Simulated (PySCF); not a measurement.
# One shape, several levels: CHBrF2 (bromodifluoromethane)

We compute a comparison of 6 runs (HF/STO-3G, HF/3-21G, B3LYP/6-31G*, B2PLYP/aug-cc-pVDZ, wB97M-V/aug-cc-pVDZ, SCS-MP2/aug-cc-pVDZ) of CHBrF2 (bromodifluoromethane). 

The calculation is run with PySCF 2.14.0.

3 further runs of the same task are left out: 3 set aside as unsound or not needed.

## Step 1: Starting point

The species is CHBrF2 (5 atoms), meant as a singlet with charge 0. As SMILES, `FC(F)Br`. The shape is that of a PBE0-D4/def2-TZVP optimisation.

Bond lengths: F1–C2 1.332 Å, C2–F3 1.332 Å, C2–Br4 1.938 Å, C2–H5 1.090 Å. Angles: F1–C2–F3 108.5°, F1–C2–Br4 109.7°, F3–C2–Br4 109.7°, F1–C2–H5 110.3°, F3–C2–H5 110.3°, Br4–C2–H5 108.2°.

## Step 2: A single-point energy at HF/STO-3G (run 1)

Input file calc.py:

```python
from pyscf import gto, scf

molecule = gto.Mole()
molecule.atom = '''
F      0.174340    -0.623850     1.201130
C      0.141760     0.019230     0.034970
F      0.707870    -0.753840    -0.890480
Br    -1.695370     0.389750    -0.456680
H      0.671400     0.968700     0.111060
'''
molecule.verbose = 3
molecule.basis = 'sto-3g'
molecule.max_memory = 1860
molecule.build()

mf = scf.RHF(molecule)
mf.conv_tol = 1e-10
mf.kernel()
if not mf.converged:
    mf = mf.newton().run(mf.mo_coeff, mf.mo_occ)

etot = mf.e_tot
print(f'total energy: {etot:.8f} hartree')
```

Started as:

```
$ OMP_NUM_THREADS=1 python calc.py
```

What it wrote:

```text
converged SCF energy = -2778.72107000008
total energy: -2778.72107000 hartree
```

Wall time 0.58 s (1 thread of Arm Neoverse V2, shared host); peak memory 0.1 GiB.

## Step 3: A single-point energy at HF/3-21G (run 2)

Input file calc.py:

```python
from pyscf import gto, scf

mol = gto.M(
    atom='''
F    0.174340  -0.623850   1.201130
C    0.141760   0.019230   0.034970
F    0.707870  -0.753840  -0.890480
Br  -1.695370   0.389750  -0.456680
H    0.671400   0.968700   0.111060
''',
    basis='3-21g',
    max_memory=1860,
    verbose=4,
)

hf = scf.RHF(mol)
hf.conv_tol = 1e-10
hf.kernel()
if not hf.converged:
    hf = hf.newton().run(hf.mo_coeff, hf.mo_occ)

energy = hf.e_tot
print('Final energy', energy)
```

Started as:

```
$ OMP_NUM_THREADS=1 python calc.py
```

What it wrote:

```text
PySCF version 2.14.0

[INPUT] num. atoms = 5
[INPUT] num. electrons = 60
[INPUT] charge = 0
[INPUT] spin (= nelec alpha-beta = 2S) = 0
[INPUT] symmetry False subgroup None
[INPUT] Mole.unit = angstrom
[INPUT] Symbol           X                Y                Z      unit          X                Y                Z       unit  Magmom
[INPUT]  1 F      0.174340000000  -0.623850000000   1.201130000000 AA    0.329454852557  -1.178905642810   2.269806739999 Bohr   0.0
[INPUT]  2 C      0.141760000000   0.019230000000   0.034970000000 AA    0.267887575418   0.036339433375   0.066083722576 Bohr   0.0
[INPUT]  3 F      0.707870000000  -0.753840000000  -0.890480000000 AA    1.337680431796  -1.424551141742  -1.682763319403 Bohr   0.0
[INPUT]  4 Br    -1.695370000000   0.389750000000  -0.456680000000 AA   -3.203784979804   0.736520757049  -0.863000126566 Bohr   0.0
[INPUT]  5 H      0.671400000000   0.968700000000   0.111060000000 AA    1.268762120033   1.830577696866   0.209872983394 Bohr   0.0

nuclear repulsion = 258.805637881032
number of shells = 27
number of NR pGTOs = 102
number of NR cGTOs = 51
basis = 3-21g
ecp = {}

******** <class 'pyscf.scf.hf.RHF'> ********
method = RHF
initial guess = minao
damping factor = 0
level_shift factor = 0
DIIS = <class 'pyscf.scf.diis.CDIIS'>
diis_start_cycle = 1
diis_space = 8
diis_damp = 0
SCF conv_tol = 1e-10
SCF conv_tol_grad = None
SCF max_cycles = 50
direct_scf = True
direct_scf_tol = 1e-13
Set gradient conv threshold to 1e-05
Initial guess from minao.
init E= -2793.70831239892
  HOMO = -0.397728122095182  LUMO = 0.0822038000395873  gap/eV = 13.05961
cycle= 1 E= -2795.9031065604  delta_E= -2.19  |g|= 0.774  |ddm|=  2.1
  HOMO = -0.409674103817403  LUMO = 0.0564183503579621  gap/eV = 12.68302
cycle= 2 E= -2796.02337959544  delta_E= -0.12  |g|= 0.469  |ddm|= 1.12
  HOMO = -0.429088596331287  LUMO = 0.131728518350464  gap/eV = 15.26061
cycle= 3 E= -2796.06511323244  delta_E= -0.0417  |g|= 0.0438  |ddm|= 0.334
  HOMO = -0.433414489474744  LUMO = 0.143601512986065  gap/eV = 15.70141
cycle= 4 E= -2796.06600823709  delta_E= -0.000895  |g|= 0.0154  |ddm|= 0.0804
  HOMO = -0.431800473061295  LUMO = 0.143738411156897  gap/eV = 15.66121
cycle= 5 E= -2796.0661169829  delta_E= -0.000109  |g|= 0.00381  |ddm|= 0.0302
  HOMO = -0.432325039166483  LUMO = 0.143470219267637  gap/eV = 15.66819
cycle= 6 E= -2796.06612622315  delta_E= -9.24e-06  |g|= 0.000607  |ddm|= 0.0103
  HOMO = -0.432328944673349  LUMO = 0.143626401922572  gap/eV = 15.67254
cycle= 7 E= -2796.06612647009  delta_E= -2.47e-07  |g|= 0.000105  |ddm|= 0.00172
  HOMO = -0.432321473887457  LUMO = 0.143605377314323  gap/eV = 15.67177
cycle= 8 E= -2796.06612647903  delta_E= -8.94e-09  |g|= 2.33e-05  |ddm|= 0.000329
  HOMO = -0.432323780236626  LUMO = 0.143605085354237  gap/eV = 15.67182
cycle= 9 E= -2796.06612647961  delta_E= -5.82e-10  |g|= 5.32e-06  |ddm|= 9.85e-05
  HOMO = -0.432322163643317  LUMO = 0.143606086517662  gap/eV = 15.67181
cycle= 10 E= -2796.06612647965  delta_E= -3.73e-11  |g|= 1.33e-06  |ddm|= 2.28e-05
  HOMO = -0.432322536744093  LUMO = 0.143605789183995  gap/eV = 15.67181
Extra cycle  E= -2796.06612647965  delta_E= -9.09e-13  |g|= 6.09e-07  |ddm|= 3.7e-06
converged SCF energy = -2796.06612647965
Final energy -2796.0661264796527
```

Run time: 0.6 s. Hardware: 1 thread of Arm Neoverse V2, shared host; peak memory 0.11 GiB.

## Step 4: The energy at B3LYP/6-31G(d) (spherical functions) (run 3)

Input file input.py:

```python
from pyscf import gto, dft

mol = gto.Mole()
mol.atom = [
    ('F', (0.174340, -0.623850, 1.201130)),
    ('C', (0.141760, 0.019230, 0.034970)),
    ('F', (0.707870, -0.753840, -0.890480)),
    ('Br', (-1.695370, 0.389750, -0.456680)),
    ('H', (0.671400, 0.968700, 0.111060)),
]
mol.verbose = 4
mol.basis = '6-31g*'
mol.max_memory = 1860
mol.build()

calc0 = dft.RKS(mol)
calc0.xc = 'b3lyp'
calc0.conv_tol = 1e-10
calc0.grids.level = 5
calc0.kernel()
if not calc0.converged:
    calc0 = calc0.newton().run(calc0.mo_coeff, calc0.mo_occ)

e_tot = calc0.e_tot
print('E = %.10f Eh' % e_tot)
```

Started as:

```
$ OMP_NUM_THREADS=1 python input.py
```

What it wrote:

```text
PySCF version 2.14.0

[INPUT] num. atoms = 5
[INPUT] num. electrons = 60
[INPUT] charge = 0
[INPUT] spin (= nelec alpha-beta = 2S) = 0
[INPUT] symmetry False subgroup None
[INPUT] Mole.unit = angstrom
[INPUT] Symbol           X                Y                Z      unit          X                Y                Z       unit  Magmom
[INPUT]  1 F      0.174340000000  -0.623850000000   1.201130000000 AA    0.329454852557  -1.178905642810   2.269806739999 Bohr   0.0
[INPUT]  2 C      0.141760000000   0.019230000000   0.034970000000 AA    0.267887575418   0.036339433375   0.066083722576 Bohr   0.0
[INPUT]  3 F      0.707870000000  -0.753840000000  -0.890480000000 AA    1.337680431796  -1.424551141742  -1.682763319403 Bohr   0.0
[INPUT]  4 Br    -1.695370000000   0.389750000000  -0.456680000000 AA   -3.203784979804   0.736520757049  -0.863000126566 Bohr   0.0
[INPUT]  5 H      0.671400000000   0.968700000000   0.111060000000 AA    1.268762120033   1.830577696866   0.209872983394 Bohr   0.0

nuclear repulsion = 258.805637881032
number of shells = 32
number of NR pGTOs = 180
number of NR cGTOs = 76
basis = 6-31g*
ecp = {}

******** <class 'pyscf.dft.rks.RKS'> ********
method = RKS
initial guess = minao
damping factor = 0
level_shift factor = 0
DIIS = <class 'pyscf.scf.diis.CDIIS'>
diis_start_cycle = 1
diis_space = 8
diis_damp = 0
SCF conv_tol = 1e-10
SCF conv_tol_grad = None
SCF max_cycles = 50
direct_scf = True
direct_scf_tol = 1e-13
XC library pyscf.dft.libxc version 7.0.0
    S. Lehtola, C. Steigemann, M. J.T. Oliveira, and M. A.L. Marques.,  SoftwareX 7, 1–5 (2018)
XC functionals = b3lyp
    P. J. Stephens, F. J. Devlin, C. F. Chabalowski, and M. J. Frisch.,  J. Phys. Chem. 98, 11623 (1994)
radial grids:
    Treutler-Ahlrichs [JCP 102, 346 (1995); DOI:10.1063/1.469408] (M4) radial grids

becke partition: Becke, JCP 88, 2547 (1988); DOI:10.1063/1.454033
pruning grids: <function nwchem_prune>
grids dens level: 5
symmetrized grids: False
atomic radii adjust function: <function treutler_atomic_radii_adjust>
small_rho_cutoff = 0
Set gradient conv threshold to 1e-05
Initial guess from minao.
tot grids = 199016
init E= -2811.62658040666
  HOMO = -0.327462613570635  LUMO = -0.0333328644618645  gap/eV = 8.00368
cycle= 1 E= -2812.13653452813  delta_E= -0.51  |g|= 0.772  |ddm|= 2.18
  HOMO = -0.294742446861813  LUMO = -0.0717647388198941  gap/eV = 6.06753
cycle= 2 E= -2811.95942028399  delta_E= 0.177  |g|= 1.29  |ddm|= 1.23
  HOMO = -0.30141716926672  LUMO = -0.0177120732854448  gap/eV = 7.72001
cycle= 3 E= -2812.24413567761  delta_E= -0.285  |g|= 0.0376  |ddm|= 0.766
  HOMO = -0.30851037013392  LUMO = -0.0242492964824006  gap/eV = 7.73514
cycle= 4 E= -2812.24432719017  delta_E= -0.000192  |g|= 0.0155  |ddm|= 0.0466
  HOMO = -0.307730851614975  LUMO = -0.0218166812019049  gap/eV = 7.78012
cycle= 5 E= -2812.24437629435  delta_E= -4.91e-05  |g|= 0.00626  |ddm|= 0.0213
  HOMO = -0.307074537874371  LUMO = -0.0217467154664144  gap/eV = 7.76417
cycle= 6 E= -2812.244386211  delta_E= -9.92e-06  |g|= 0.00102  |ddm|= 0.00849
  HOMO = -0.307294726840066  LUMO = -0.0218637071613799  gap/eV = 7.76697
cycle= 7 E= -2812.24438644801  delta_E= -2.37e-07  |g|= 0.000208  |ddm|= 0.00154
  HOMO = -0.307278261457527  LUMO = -0.0218526316868983  gap/eV = 7.76683
cycle= 8 E= -2812.24438645248  delta_E= -4.47e-09  |g|= 3.07e-05  |ddm|= 0.000188
  HOMO = -0.307279894076773  LUMO = -0.0218567905187346  gap/eV = 7.76676
cycle= 9 E= -2812.24438645265  delta_E= -1.69e-10  |g|= 4.52e-06  |ddm|= 3.42e-05
  HOMO = -0.307279540681619  LUMO = -0.0218561616572552  gap/eV = 7.76677
cycle= 10 E= -2812.24438645267  delta_E= -1.73e-11  |g|= 1.36e-06  |ddm|= 5.98e-06
  HOMO = -0.307279921753658  LUMO = -0.021856282231937  gap/eV = 7.76677
Extra cycle  E= -2812.24438645267  delta_E= 1.82e-12  |g|= 1.68e-06  |ddm|= 4.32e-06
converged SCF energy = -2812.24438645267
E = -2812.2443864527 Eh
```

Run time: 12 s. Hardware: 1 thread of Arm Neoverse V2, shared host; peak memory 0.39 GiB.

Runs 4 to 5 aren't shown in full; the table further down has their settings and results.

## Step 5: The energy at SCS-MP2/aug-cc-pVDZ (run 6)

Input file input.py:

```python
from pyscf import gto, mp

mol = gto.M(
    atom='''
F    0.174340  -0.623850   1.201130
C    0.141760   0.019230   0.034970
F    0.707870  -0.753840  -0.890480
Br  -1.695370   0.389750  -0.456680
H    0.671400   0.968700   0.111060
''',
    charge=0,
    spin=0,
    basis='aug-cc-pvdz',
    verbose=3,
    max_memory=1860,
)

calc0 = mol.RHF()
calc0.conv_tol = 1e-10
calc0.kernel()
if not calc0.converged:
    calc0 = calc0.newton().run(calc0.mo_coeff, calc0.mo_occ)

pt = mp.MP2(calc0, frozen=12).run()
etot = calc0.e_tot + 1.2 * pt.e_corr_os + pt.e_corr_ss / 3
print('E = %.10f Eh' % etot)
```

Started as:

```
$ OMP_NUM_THREADS=1 python input.py
```

What it wrote:

```text
converged SCF energy = -2809.73244684065
E(RMP2) = -2810.42064065127  E_corr = -0.688193810625013
E(SCS-RMP2) = -2810.39338873578  E_corr = -0.660941895137973
E = -2810.3933887358 Eh
```

Run time: 3.9 s. Hardware: 1 thread of Arm Neoverse V2, shared host; peak memory 0.37 GiB.

## Step 6: All runs side by side

```csv
run,level,integration grid,frozen core orbitals,energy (Eh),dipole moment (D) of the reference,HOMO energy (eV),LUMO energy (eV),wall time
1,HF/STO-3G,–,–,-2778.721070,1.34,-9.02,8.80,0.58 s
2,HF/3-21G,–,–,-2796.066126,1.89,-11.76,3.91,0.6 s
3,B3LYP/6-31G* (spherical functions),5,–,-2812.244386,1.39,-8.36,-0.59,12 s
4,B2PLYP/aug-cc-pVDZ,5,12,-2811.948391,1.48,-10.02,0.23,21 s
5,wB97M-V/aug-cc-pVDZ,5,–,-2812.343087,1.40,-11.18,0.41,87 s
6,SCS-MP2/aug-cc-pVDZ,–,12,-2810.393389,1.58,-11.98,0.97,3.9 s
```

## Step 7: Results

| quantity | value |
| --- | --- |
| run 6: total energy | -2810.39339 Eh |
| run 6: dipole moment (Hartree–Fock density) | 1.58 D |
| run 6: HOMO energy (Hartree–Fock orbitals) | -11.98 eV |
| run 6: LUMO energy (Hartree–Fock orbitals) | 0.97 eV |
| run 6: HOMO–LUMO gap (Hartree–Fock orbitals) | 12.95 eV |
| run 6: correlation energy (12 core orbitals frozen) | -660.9 mEh |

**Reading.** Over runs 1, 2, 3, 4, 5 the dipole moment (its size) runs from 1.34 D (HF/STO-3G) to 1.89 D (HF/3-21G). Over runs 1, 2, 3, 4, 5 the HOMO–LUMO gap runs from 7.77 eV (B3LYP/6-31G*) to 17.82 eV (HF/STO-3G). The two ends differ in method and basis. Totals of different functionals can't be ranked against each other. In run 1 the basis is minimal, so the values are rough. All runs together took 2.1 min, the longest 87 s.
